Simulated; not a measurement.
**BBr2F: a spread of methods and bases**

Aim: run BBr2F under a spread of inputs, and see what each costs and gives.

Program: an electronic-structure code, Gaussian basis. Level of theory: the settings change from run to run. These are calculated values, not measurements.

### 1 The molecule

The structure was relaxed beforehand with PBE0-D4 in a triple-zeta def2 set.

SMILES `FB(Br)Br`, 4 atoms, charge 0, spin multiplicity 1.

Atoms are counted from 1 here; the program's logs count them from 0.

Bond lengths: F1–B2 1.307 Å, B2–Br3 1.901 Å, B2–Br4 1.901 Å. Angles: F1–B2–Br3 119.1°, F1–B2–Br4 119.1°, Br3–B2–Br4 121.8°.

### 2 r2SCANh/STO-3G

File in.yaml:

```yaml
crystal:
  periodic: [false, false, false]
  atoms:
    - {symbol: F, position_ang: [1.336279, 0.443607, 0.346472]}
    - {symbol: B, position_ang: [0.138198, 0.028051, 0.027989]}
    - {symbol: Br, position_ang: [-0.470947, -1.642032, 0.700916]}
    - {symbol: Br, position_ang: [-0.947929, 1.110075, -1.095678]}
basis:
  gaussian: {orbitals: STO-3G}
hamiltonian: {xc: {name: r2SCANh}}
output: {forces: true}
```

Run with:

```console
dft run in.yaml --threads 4 --pin off --events-out ev --progress --plain --max-ram 10444MiB
```

The log of the run:

```text
Functional definition: r2SCANh
  name "r2SCANh"
  cite "Bursch, Neugebauer, Ehlert & Grimme, J. Chem. Phys. 156, 134105 (2022) doi:10.1063/5.0086040"
  cite "Furness, Kaplan, Ning, Perdew & Sun, J. Phys. Chem. Lett. 11, 8208 (2020) doi:10.1021/acs.jpclett.0c02405"
  cite "Furness, Kaplan, Ning, Perdew & Sun, J. Phys. Chem. Lett. 11, 9248 (2020) doi:10.1021/acs.jpclett.0c03077"
  parent r2scan
  parameter a = 0.1
  parameter k0 = 0.174
  parameter k1 = 0.065
  parameter a1 = 4.9479
  exchange = (1 - a)*r2scan_x(k0 = k0, k1 = k1, a1 = a1) + a*exact_x
  correlation = r2scan_c
496 factors; integrals over basis functions are off by at most 3.8e-5 eV
mean field evaluation 1: about -141914.0647 eV, gradient 1.9e1 eV
mean field evaluation 2: about -141913.0626 eV, gradient 2.7e1 eV
mean field evaluation 4: about -141915.4919 eV, gradient 2.0e-1 eV
mean field evaluation 8: about -141915.4675 eV, gradient 1.6e-3 eV
mean field -141915.46749594 eV, -5215.2972367170 hartree, gradient 2.2e-6 eV, S^2 0.000000; 0 other end points of the search recorded, 0 dependent functions left out
the calculation of the forces begins
reference -141915.46749889 eV, -5215.2972368255 hartree; 42, 42 occupied and 4, 4 virtual orbitals, 496 factors
Total energy: -141915.46749889 eV, -5215.2972368255 hartree
Atom 0 at     1.336279     0.443607     0.346472 Å, force     0.236615     0.082132     0.062994 eV/Å
Atom 1 at     0.138198     0.028051     0.027989 Å, force    -0.438976    -0.152416    -0.116932 eV/Å
Atom 2 at    -0.470947    -1.642032     0.700916 Å, force     0.074690     0.187987    -0.072809 eV/Å
Atom 3 at    -0.947929     1.110075    -1.095678 Å, force     0.127671    -0.117704     0.126747 eV/Å
Dipole moment:     0.183819     0.063767     0.048879 e Å
```

Run time: 0.8 s. Hardware: 4 threads of Arm Neoverse V2, shared host.

Largest force 0.479 eV/Å, dipole 0.96 D.

### 3 SVWN5/pcseg-2

in.yaml, as its differences from that of step 2:

```diff
@@ -8,4 +8,4 @@
 basis:
-  gaussian: {orbitals: STO-3G}
-hamiltonian: {xc: {name: r2SCANh}}
+  gaussian: {orbitals: pcseg-2}
+hamiltonian: {xc: {name: SVWN5}}
 output: {forces: true}
```

Launched as before.

The log of the run:

```text
Functional definition: SVWN5
  name "SVWN5"
  cite "Dirac, Proc. Camb. Phil. Soc. 26, 376 (1930) doi:10.1017/S0305004100016108"
  cite "Slater, Phys. Rev. 81, 385 (1951) doi:10.1103/PhysRev.81.385"
  cite "Vosko, Wilk & Nusair, Can. J. Phys. 58, 1200 (1980) doi:10.1139/p80-159"
  exchange = slater_x
  correlation = vwn5_c
1071 factors; their error is unknown
mean field evaluation 1: about -143274.6232 eV, gradient 3.5e1 eV
mean field evaluation 2: about -143267.8000 eV, gradient 7.1e1 eV
mean field evaluation 4: about -143276.6484 eV, gradient 4.6e0 eV
mean field evaluation 8: about -143276.6144 eV, gradient 1.7e-1 eV
mean field evaluation 16: about -143276.6144 eV, gradient 1.3e-5 eV
mean field -143276.61441642 eV, -5265.3184634262 hartree, gradient 8.2e-6 eV, S^2 0.000000; 0 other end points of the search recorded, 0 dependent functions left out
the calculation of the forces begins
reference -143276.61444587 eV, -5265.3184645084 hartree; 42, 42 occupied and 104, 104 virtual orbitals, 1071 factors
Total energy: -143276.61444587 eV, -5265.3184645084 hartree
Atom 0 at     1.336279     0.443607     0.346472 Å, force    -0.125073    -0.043332    -0.033172 eV/Å
Atom 1 at     0.138198     0.028051     0.027989 Å, force    -0.057101    -0.019932    -0.015373 eV/Å
Atom 2 at    -0.470947    -1.642032     0.700916 Å, force     0.063771     0.189239    -0.078615 eV/Å
Atom 3 at    -0.947929     1.110075    -1.095678 Å, force     0.118403    -0.125976     0.127159 eV/Å
Dipole moment:    -0.061948    -0.021484    -0.016463 e Å
```

Wall time 0.7 s (4 threads of Arm Neoverse V2, shared host).

Largest force 0.215 eV/Å, dipole 0.32 D.

### 4 revPBE0/pcseg-2

Options: atoms shaken by 0.15 Å, D4 dispersion.

File in.yaml:

```yaml
crystal:
  periodic: [false, false, false]
  atoms:
    - {symbol: F, position_ang: [1.006743, 0.311476, 0.393900]}
    - {symbol: B, position_ang: [0.130444, -0.230450, 0.102718]}
    - {symbol: Br, position_ang: [-0.320086, -1.841539, 0.584888]}
    - {symbol: Br, position_ang: [-1.095968, 1.333418, -1.185002]}
basis:
  gaussian: {orbitals: pcseg-2}
hamiltonian: {xc: {name: revPBE0}, dispersion: d4}
```

Same command.

The log of the run:

```text
Functional definition: revPBE0
  name "revPBE0"
  cite "Zhang & Yang, Phys. Rev. Lett. 80, 890 (1998) doi:10.1103/PhysRevLett.80.890"
  cite "Adamo & Barone, J. Chem. Phys. 110, 6158 (1999) doi:10.1063/1.478522"
  cite "Perdew, Burke & Ernzerhof, Phys. Rev. Lett. 77, 3865 (1996) doi:10.1103/PhysRevLett.77.3865"
  parameter a = 0.25
  parameter kappa = 1.245
  parameter beta = 0.06672455060314922
  exchange = (1 - a)*pbe_x(kappa = kappa, mu = beta*pi^2/3) + a*exact_x
  correlation = pbe_c(beta = beta)
1137 factors; their error is unknown
mean field evaluation 1: about -143476.2523 eV, gradient 3.2e1 eV
mean field evaluation 2: about -143475.5844 eV, gradient 3.9e1 eV
mean field evaluation 4: about -143477.7858 eV, gradient 1.4e0 eV
mean field evaluation 8: about -143477.7916 eV, gradient 3.3e-2 eV
mean field evaluation 16: about -143478.4812 eV, gradient 2.5e-5 eV
mean field -143478.48121843 eV, -5272.7369315696 hartree, gradient 2.5e-5 eV, S^2 0.000000; 0 other end points of the search recorded, 0 dependent functions left out
reference -143478.48124887 eV, -5272.7369326883 hartree; 42, 42 occupied and 104, 104 virtual orbitals, 1137 factors
Total energy: -143478.75283521 eV, -5272.7469133022 hartree
```

Run time: 1.3 s. Hardware: 4 threads of Arm Neoverse V2, shared host; peak memory 0.39 GiB.

### 5 CAM-B3LYP/cc-pVDZ

Set apart from the defaults: density fitting with cc-pVTZ-jkfit, a grid of angular degree 11, D3(BJ) with three-body dispersion.

File in.yaml:

```yaml
crystal:
  periodic: [false, false, false]
  atoms:
    - {symbol: F, position_ang: [1.336279, 0.443607, 0.346472]}
    - {symbol: B, position_ang: [0.138198, 0.028051, 0.027989]}
    - {symbol: Br, position_ang: [-0.470947, -1.642032, 0.700916]}
    - {symbol: Br, position_ang: [-0.947929, 1.110075, -1.095678]}
basis:
  gaussian: {orbitals: cc-pVDZ, fitting: {mean_field: cc-pVTZ-jkfit}, final_grid: {core_spheres: 5, valence_spheres: 4, degree: 11}}
hamiltonian: {xc: {name: CAM-B3LYP}, dispersion: d3bjatm}
output: {forces: true}
```

Launched as before.

The log of the run:

```text
Functional definition: CAM-B3LYP
  name "CAM-B3LYP"
  cite "Yanai, Tew & Handy, Chem. Phys. Lett. 393, 51 (2004) doi:10.1016/j.cplett.2004.06.011"
  cite "Iikura, Tsuneda, Yanai & Hirao, J. Chem. Phys. 115, 3540 (2001) doi:10.1063/1.1383587"
  cite "Becke, Phys. Rev. A 38, 3098 (1988) doi:10.1103/PhysRevA.38.3098"
  cite "Lee, Yang & Parr, Phys. Rev. B 37, 785 (1988) doi:10.1103/PhysRevB.37.785"
  cite "Vosko, Wilk & Nusair, Can. J. Phys. 58, 1200 (1980) doi:10.1139/p80-159"
  parameter alpha = 0.19
  parameter beta = 0.46
  parameter omega = 0.33/bohr
  parameter ac = 0.81
  # Exact exchange under (alpha + beta erf(omega r))/r, Becke's under what is left of 1/r.
  exchange = (1 - alpha - beta)*b88_x + beta*b88_x_sr(omega) + alpha*exact_x + beta*exact_x_lr(omega)
  correlation = (1 - ac)*vwn5_c + ac*lyp_c
572 factors; integrals over basis functions are off by at most 1.6e-1 eV
572 factors; integrals over basis functions are off by at most 7.8e-7 eV
mean field evaluation 1: about -143492.3579 eV, gradient 2.6e1 eV
mean field evaluation 2: about -143491.7338 eV, gradient 3.5e1 eV
mean field evaluation 4: about -143493.5778 eV, gradient 9.7e-1 eV
mean field evaluation 8: about -143493.5895 eV, gradient 8.9e-3 eV
mean field -143493.58945592 eV, -5273.2921490567 hartree, gradient 6.2e-5 eV, S^2 0.000000; 0 other end points of the search recorded, 0 dependent functions left out
the calculation of the forces begins
reference -143493.58950667 eV, -5273.2921509218 hartree; 42, 42 occupied and 40, 40 virtual orbitals, 572 factors
Total energy: -143493.68121227 eV, -5273.2955210404 hartree
Atom 0 at     1.336279     0.443607     0.346472 Å, force     0.504846     0.175168     0.134298 eV/Å
Atom 1 at     0.138198     0.028051     0.027989 Å, force    -0.510987    -0.177386    -0.136065 eV/Å
Atom 2 at    -0.470947    -1.642032     0.700916 Å, force     0.010597    -0.042319     0.029234 eV/Å
Atom 3 at    -0.947929     1.110075    -1.095678 Å, force    -0.004456     0.044537    -0.027466 eV/Å
Dipole moment:    -0.036443    -0.012635    -0.009680 e Å
```

It took 0.55 s on 4 threads of Arm Neoverse V2, shared host.

Largest force 0.558 eV/Å, dipole 0.19 D.

### 6 PBEsol/pcseg-2

Set apart from the defaults: a grid of angular degree 23, finite nuclei, high accuracy.

File in.yaml:

```yaml
crystal:
  periodic: [false, false, false]
  atoms:
    - {symbol: F, position_ang: [1.336279, 0.443607, 0.346472]}
    - {symbol: B, position_ang: [0.138198, 0.028051, 0.027989]}
    - {symbol: Br, position_ang: [-0.470947, -1.642032, 0.700916]}
    - {symbol: Br, position_ang: [-0.947929, 1.110075, -1.095678]}
basis:
  gaussian: {orbitals: pcseg-2, final_grid: {core_spheres: 8, valence_spheres: 7, degree: 23}, nuclear_model: gaussian}
hamiltonian: {xc: {name: PBEsol}}
accuracy: high
output: {forces: true}
```

Launched as before.

The log of the run:

```text
Functional definition: PBEsol
  name "PBEsol"
  cite "Perdew et al., Phys. Rev. Lett. 100, 136406 (2008) doi:10.1103/PhysRevLett.100.136406"
  cite "Perdew, Burke & Ernzerhof, Phys. Rev. Lett. 77, 3865 (1996) doi:10.1103/PhysRevLett.77.3865"
  parent pbesol
  exchange = pbesol_x
  correlation = pbesol_c
2252 factors; integrals over basis functions are off by at most 6.4e-9 eV
mean field evaluation 1: about -143364.3945 eV, gradient 3.4e1 eV
mean field evaluation 2: about -143357.8925 eV, gradient 6.9e1 eV
mean field evaluation 4: about -143366.3310 eV, gradient 4.5e0 eV
mean field evaluation 8: about -143366.3767 eV, gradient 4.0e-2 eV
mean field evaluation 16: about -143366.3767 eV, gradient 4.9e-6 eV
mean field -143366.37670271 eV, -5268.6171666042 hartree, gradient 7.8e-8 eV, S^2 0.000000; 0 other end points of the search recorded, 0 dependent functions left out
the calculation of the forces begins
reference -143366.37670583 eV, -5268.6171667189 hartree; 42, 42 occupied and 104, 104 virtual orbitals, 2252 factors
Total energy: -143366.37670583 eV, -5268.6171667189 hartree
Atom 0 at     1.336279     0.443607     0.346472 Å, force     0.334152     0.115952     0.088906 eV/Å
Atom 1 at     0.138198     0.028051     0.027989 Å, force    -0.240380    -0.083496    -0.064084 eV/Å
Atom 2 at    -0.470947    -1.642032     0.700916 Å, force    -0.036961    -0.073495     0.024974 eV/Å
Atom 3 at    -0.947929     1.110075    -1.095678 Å, force    -0.056811     0.041039    -0.049795 eV/Å
Dipole moment:    -0.055066    -0.019096    -0.014633 e Å
```

Wall time 2.8 s (4 threads of Arm Neoverse V2, shared host); peak memory 0.38 GiB.

Largest force 0.365 eV/Å, dipole 0.29 D.

### 7 CAM-B3LYP/aug-cc-pVDZ

Set apart from the defaults: atoms shaken by 0.08 Å, D3(BJ) dispersion.

File in.yaml:

```yaml
crystal:
  periodic: [false, false, false]
  atoms:
    - {symbol: F, position_ang: [1.184169, 0.474185, 0.329935]}
    - {symbol: B, position_ang: [-0.024048, 0.027320, -0.078288]}
    - {symbol: Br, position_ang: [-0.402970, -1.565319, 0.657915]}
    - {symbol: Br, position_ang: [-0.862617, 1.016608, -1.183674]}
basis:
  gaussian: {orbitals: aug-cc-pVDZ}
hamiltonian: {xc: {name: CAM-B3LYP}, dispersion: d3bj}
```

Same command.

The log of the run:

```text
Functional definition: CAM-B3LYP
  name "CAM-B3LYP"
  cite "Yanai, Tew & Handy, Chem. Phys. Lett. 393, 51 (2004) doi:10.1016/j.cplett.2004.06.011"
  cite "Iikura, Tsuneda, Yanai & Hirao, J. Chem. Phys. 115, 3540 (2001) doi:10.1063/1.1383587"
  cite "Becke, Phys. Rev. A 38, 3098 (1988) doi:10.1103/PhysRevA.38.3098"
  cite "Lee, Yang & Parr, Phys. Rev. B 37, 785 (1988) doi:10.1103/PhysRevB.37.785"
  cite "Vosko, Wilk & Nusair, Can. J. Phys. 58, 1200 (1980) doi:10.1139/p80-159"
  parameter alpha = 0.19
  parameter beta = 0.46
  parameter omega = 0.33/bohr
  parameter ac = 0.81
  # Exact exchange under (alpha + beta erf(omega r))/r, Becke's under what is left of 1/r.
  exchange = (1 - alpha - beta)*b88_x + beta*b88_x_sr(omega) + alpha*exact_x + beta*exact_x_lr(omega)
  correlation = (1 - ac)*vwn5_c + ac*lyp_c
1225 factors; integrals over basis functions are off by at most 2.9e-4 eV
379 factors; integrals over basis functions are off by at most 1.3e-5 eV
mean field evaluation 1: about -143491.6114 eV, gradient 3.0e1 eV
mean field evaluation 2: about -143490.5061 eV, gradient 4.3e1 eV
mean field evaluation 4: about -143493.1579 eV, gradient 7.9e-1 eV
mean field evaluation 8: about -143493.1582 eV, gradient 7.3e-3 eV
mean field -143493.15820617 eV, -5273.2763009209 hartree, gradient 3.6e-5 eV, S^2 0.000000; 0 other end points of the search recorded, 0 dependent functions left out
reference -143493.15833258 eV, -5273.2763055663 hartree; 42, 42 occupied and 76, 76 virtual orbitals, 1225 factors
Total energy: -143493.25135341 eV, -5273.2797240188 hartree
```

Wall time 1.7 s (4 threads of Arm Neoverse V2, shared host); peak memory 0.39 GiB.

### 8 revPBE0/cc-pVTZ

Options: D3(BJ) with three-body dispersion, relativity set to scalar, the search for lower states set to light.

File in.yaml:

```yaml
crystal:
  periodic: [false, false, false]
  atoms:
    - {symbol: F, position_ang: [1.336279, 0.443607, 0.346472]}
    - {symbol: B, position_ang: [0.138198, 0.028051, 0.027989]}
    - {symbol: Br, position_ang: [-0.470947, -1.642032, 0.700916]}
    - {symbol: Br, position_ang: [-0.947929, 1.110075, -1.095678]}
basis:
  gaussian: {orbitals: cc-pVTZ}
hamiltonian: {xc: {name: revPBE0}, dispersion: d3bjatm, pseudopotentials: {relativity: scalar}}
scf: {lower_state_search: light}
output: {forces: true}
```

Launched as before.

The log of the run:

```text
Functional definition: revPBE0
  name "revPBE0"
  cite "Zhang & Yang, Phys. Rev. Lett. 80, 890 (1998) doi:10.1103/PhysRevLett.80.890"
  cite "Adamo & Barone, J. Chem. Phys. 110, 6158 (1999) doi:10.1063/1.478522"
  cite "Perdew, Burke & Ernzerhof, Phys. Rev. Lett. 77, 3865 (1996) doi:10.1103/PhysRevLett.77.3865"
  parameter a = 0.25
  parameter kappa = 1.245
  parameter beta = 0.06672455060314922
  exchange = (1 - a)*pbe_x(kappa = kappa, mu = beta*pi^2/3) + a*exact_x
  correlation = pbe_c(beta = beta)
1184 factors; their error is unknown
mean field evaluation 1: about -144827.0092 eV, gradient 2.7e1 eV
mean field evaluation 2: about -144825.7194 eV, gradient 4.1e1 eV
mean field evaluation 4: about -144827.9952 eV, gradient 9.5e-1 eV
mean field evaluation 8: about -144827.9968 eV, gradient 5.8e-3 eV
mean field evaluation 16: about -144828.4563 eV, gradient 4.3e-5 eV
mean field -144828.45630515 eV, -5322.3476009607 hartree, gradient 4.3e-5 eV, S^2 0.000000; 0 other end points of the search recorded, 0 dependent functions left out
the calculation of the forces begins
reference -144828.45633494 eV, -5322.3476020553 hartree; 42, 42 occupied and 104, 104 virtual orbitals, 1184 factors
Total energy: -144828.66639089 eV, -5322.3553214692 hartree
Relativity: scalar
Atom 0 at     1.336279     0.443607     0.346472 Å, force     0.029800     0.010405     0.008028 eV/Å
Atom 1 at     0.138198     0.028051     0.027989 Å, force    -0.672949    -0.233601    -0.179178 eV/Å
Atom 2 at    -0.470947    -1.642032     0.700916 Å, force     0.244807     0.554532    -0.203575 eV/Å
Atom 3 at    -0.947929     1.110075    -1.095678 Å, force     0.398342    -0.331336     0.374725 eV/Å
Dipole moment:    -0.051136    -0.017732    -0.013587 e Å
```

Run time: 1.8 s. Hardware: 4 threads of Arm Neoverse V2, shared host; peak memory 0.41 GiB.

Largest force 0.735 eV/Å, dipole 0.27 D.

### 9 HF/cc-pVTZ

Options: high accuracy.

in.yaml, as its differences from that of step 8:

```diff
@@ -9,4 +9,3 @@
   gaussian: {orbitals: cc-pVTZ}
-hamiltonian: {xc: {name: revPBE0}, dispersion: d3bjatm, pseudopotentials: {relativity: scalar}}
-scf: {lower_state_search: light}
-output: {forces: true}
+hamiltonian: {xc: {name: HF}}
+accuracy: high
```

Launched as before.

The log of the run:

```text
Functional definition: HF
  name "HF"
  cite "Fock, Z. Phys. 61, 126 (1930) doi:10.1007/BF01340294"
  parent pbe
  exchange = exact_x
  correlation = 0
2228 factors; integrals over basis functions are off by at most 3.8e-9 eV
mean field evaluation 1: about -143381.1594 eV, gradient 2.7e1 eV
mean field evaluation 2: about -143381.3159 eV, gradient 2.8e1 eV
mean field evaluation 4: about -143382.9961 eV, gradient 2.1e0 eV
mean field evaluation 8: about -143383.0230 eV, gradient 1.7e-1 eV
mean field evaluation 16: about -143383.0231 eV, gradient 2.5e-8 eV
mean field -143383.02309686 eV, -5269.2289103058 hartree, gradient 2.5e-8 eV, S^2 0.000000; 0 other end points of the search recorded, 0 dependent functions left out
reference -143383.02309686 eV, -5269.2289103058 hartree; 42, 42 occupied and 104, 104 virtual orbitals, 2228 factors
Total energy: -143383.02309686 eV, -5269.2289103058 hartree
```

It took 2.3 s on 4 threads of Arm Neoverse V2, shared host; peak memory 0.61 GiB.

### 10 PBE-QIDH/def2-mTZVPP

in.yaml, as its differences from that of step 9:

```diff
@@ -8,4 +8,4 @@
 basis:
-  gaussian: {orbitals: cc-pVTZ}
-hamiltonian: {xc: {name: HF}}
-accuracy: high
+  gaussian: {orbitals: def2-mTZVPP}
+hamiltonian: {xc: {name: PBE-QIDH}}
+output: {forces: true}
```

Launched as before.

The log of the run:

```text
Functional definition: PBE-QIDH
  name "PBE-QIDH"
  cite "Brémond, Sancho-García, Pérez-Jiménez & Adamo, J. Chem. Phys. 141, 031101 (2014) doi:10.1063/1.4890314"
  cite "Perdew, Burke & Ernzerhof, Phys. Rev. Lett. 77, 3865 (1996) doi:10.1103/PhysRevLett.77.3865"
  parameter a = 3^(-1/3)
  parameter c = 1/3
  exchange = (1 - a)*pbe_x + a*exact_x
  correlation = (1 - c)*pbe_c + c*(mp2_os + mp2_ss)
1020 factors; integrals over basis functions are off by at most 9.2e-4 eV
mean field evaluation 1: about -143443.2571 eV, gradient 2.6e1 eV
mean field evaluation 2: about -143443.3437 eV, gradient 2.6e1 eV
mean field evaluation 4: about -143444.5792 eV, gradient 1.4e0 eV
mean field evaluation 8: about -143444.5920 eV, gradient 3.0e-2 eV
mean field evaluation 16: about -143444.5920 eV, gradient 3.1e-5 eV
mean field -143444.59202402 eV, -5271.4915266461 hartree, gradient 4.5e-6 eV, S^2 0.000000; 0 other end points of the search recorded, 0 dependent functions left out
20 core orbitals not correlated: weight in the atoms' cores, before any rotation towards them, 1.000 or more for the frozen orbitals, at most 0.000 for the correlated occupied ones
reference -143444.59203375 eV, -5271.4915270037 hartree; 22, 22 occupied and 73, 73 virtual orbitals, 1020 factors
second order -22.41172135 eV of doubles, -0.00000000 eV of singles
the calculation of the forces begins
Total energy: -143452.06260753 eV, -5271.7660655264 hartree
Atom 0 at     1.336279     0.443607     0.346472 Å, force    -0.218797    -0.075836    -0.058080 eV/Å
Atom 1 at     0.138198     0.028051     0.027989 Å, force     0.075835     0.026169     0.019953 eV/Å
Atom 2 at    -0.470947    -1.642032     0.700916 Å, force     0.056804     0.109516    -0.036218 eV/Å
Atom 3 at    -0.947929     1.110075    -1.095678 Å, force     0.086158    -0.059849     0.074345 eV/Å
Dipole moment:    -0.057845    -0.020059    -0.015370 e Å
```

Run time: 3.3 s. Hardware: 4 threads of Arm Neoverse V2, shared host; peak memory 0.29 GiB.

Largest force 0.239 eV/Å, dipole 0.30 D.

### 11 The runs in one table

| level | charge | multiplicity | geometry | functions | energy (eV) | time |
| --- | --- | --- | --- | --- | --- | --- |
| r2SCANh/STO-3G | 0 | 1 | relaxed | 46 | -141915.467 | 0.8 s |
| SVWN5/pcseg-2 | 0 | 1 | relaxed | 146 | -143276.614 | 0.7 s |
| revPBE0/pcseg-2 | 0 | 1 | shaken | 146 | -143478.753 | 1.3 s |
| CAM-B3LYP/cc-pVDZ | 0 | 1 | relaxed | 82 | -143493.681 | 0.55 s |
| PBEsol/pcseg-2 | 0 | 1 | relaxed | 146 | -143366.377 | 2.8 s |
| CAM-B3LYP/aug-cc-pVDZ | 0 | 1 | shaken | 118 | -143493.251 | 1.7 s |
| revPBE0/cc-pVTZ | 0 | 1 | relaxed | 146 | -144828.666 | 1.8 s |
| HF/cc-pVTZ | 0 | 1 | relaxed | 146 | -143383.023 | 2.3 s |
| PBE-QIDH/def2-mTZVPP | 0 | 1 | relaxed | 115 | -143452.063 | 3.3 s |

### 12 What came out

```
                                         quantity                        value
                                             runs                            9
                                         quickest    CAM-B3LYP/cc-pVDZ, 0.55 s
                                          slowest  PBE-QIDH/def2-mTZVPP, 3.3 s
spread of total energies, same state and geometry                    2913.2 eV
                  dipole, same state and geometry               0.19 to 0.96 D
```

Run time spans a factor of 6, from CAM-B3LYP/cc-pVDZ to PBE-QIDH/def2-mTZVPP. The jobs differ in tasks and options as well as level. The totals spread over 2913 eV; they can't be compared across methods or bases. Some of these runs are scalar-relativistic and others not, which shifts the totals of all-electron atoms past neon by eV; core potentials, where a basis has them, take the core out of the total altogether. At the PBE0-D4/def2-TZVP geometry and in the same state, runs without warnings or point charges leave forces up to 0.73 eV/Å (revPBE0/cc-pVTZ).
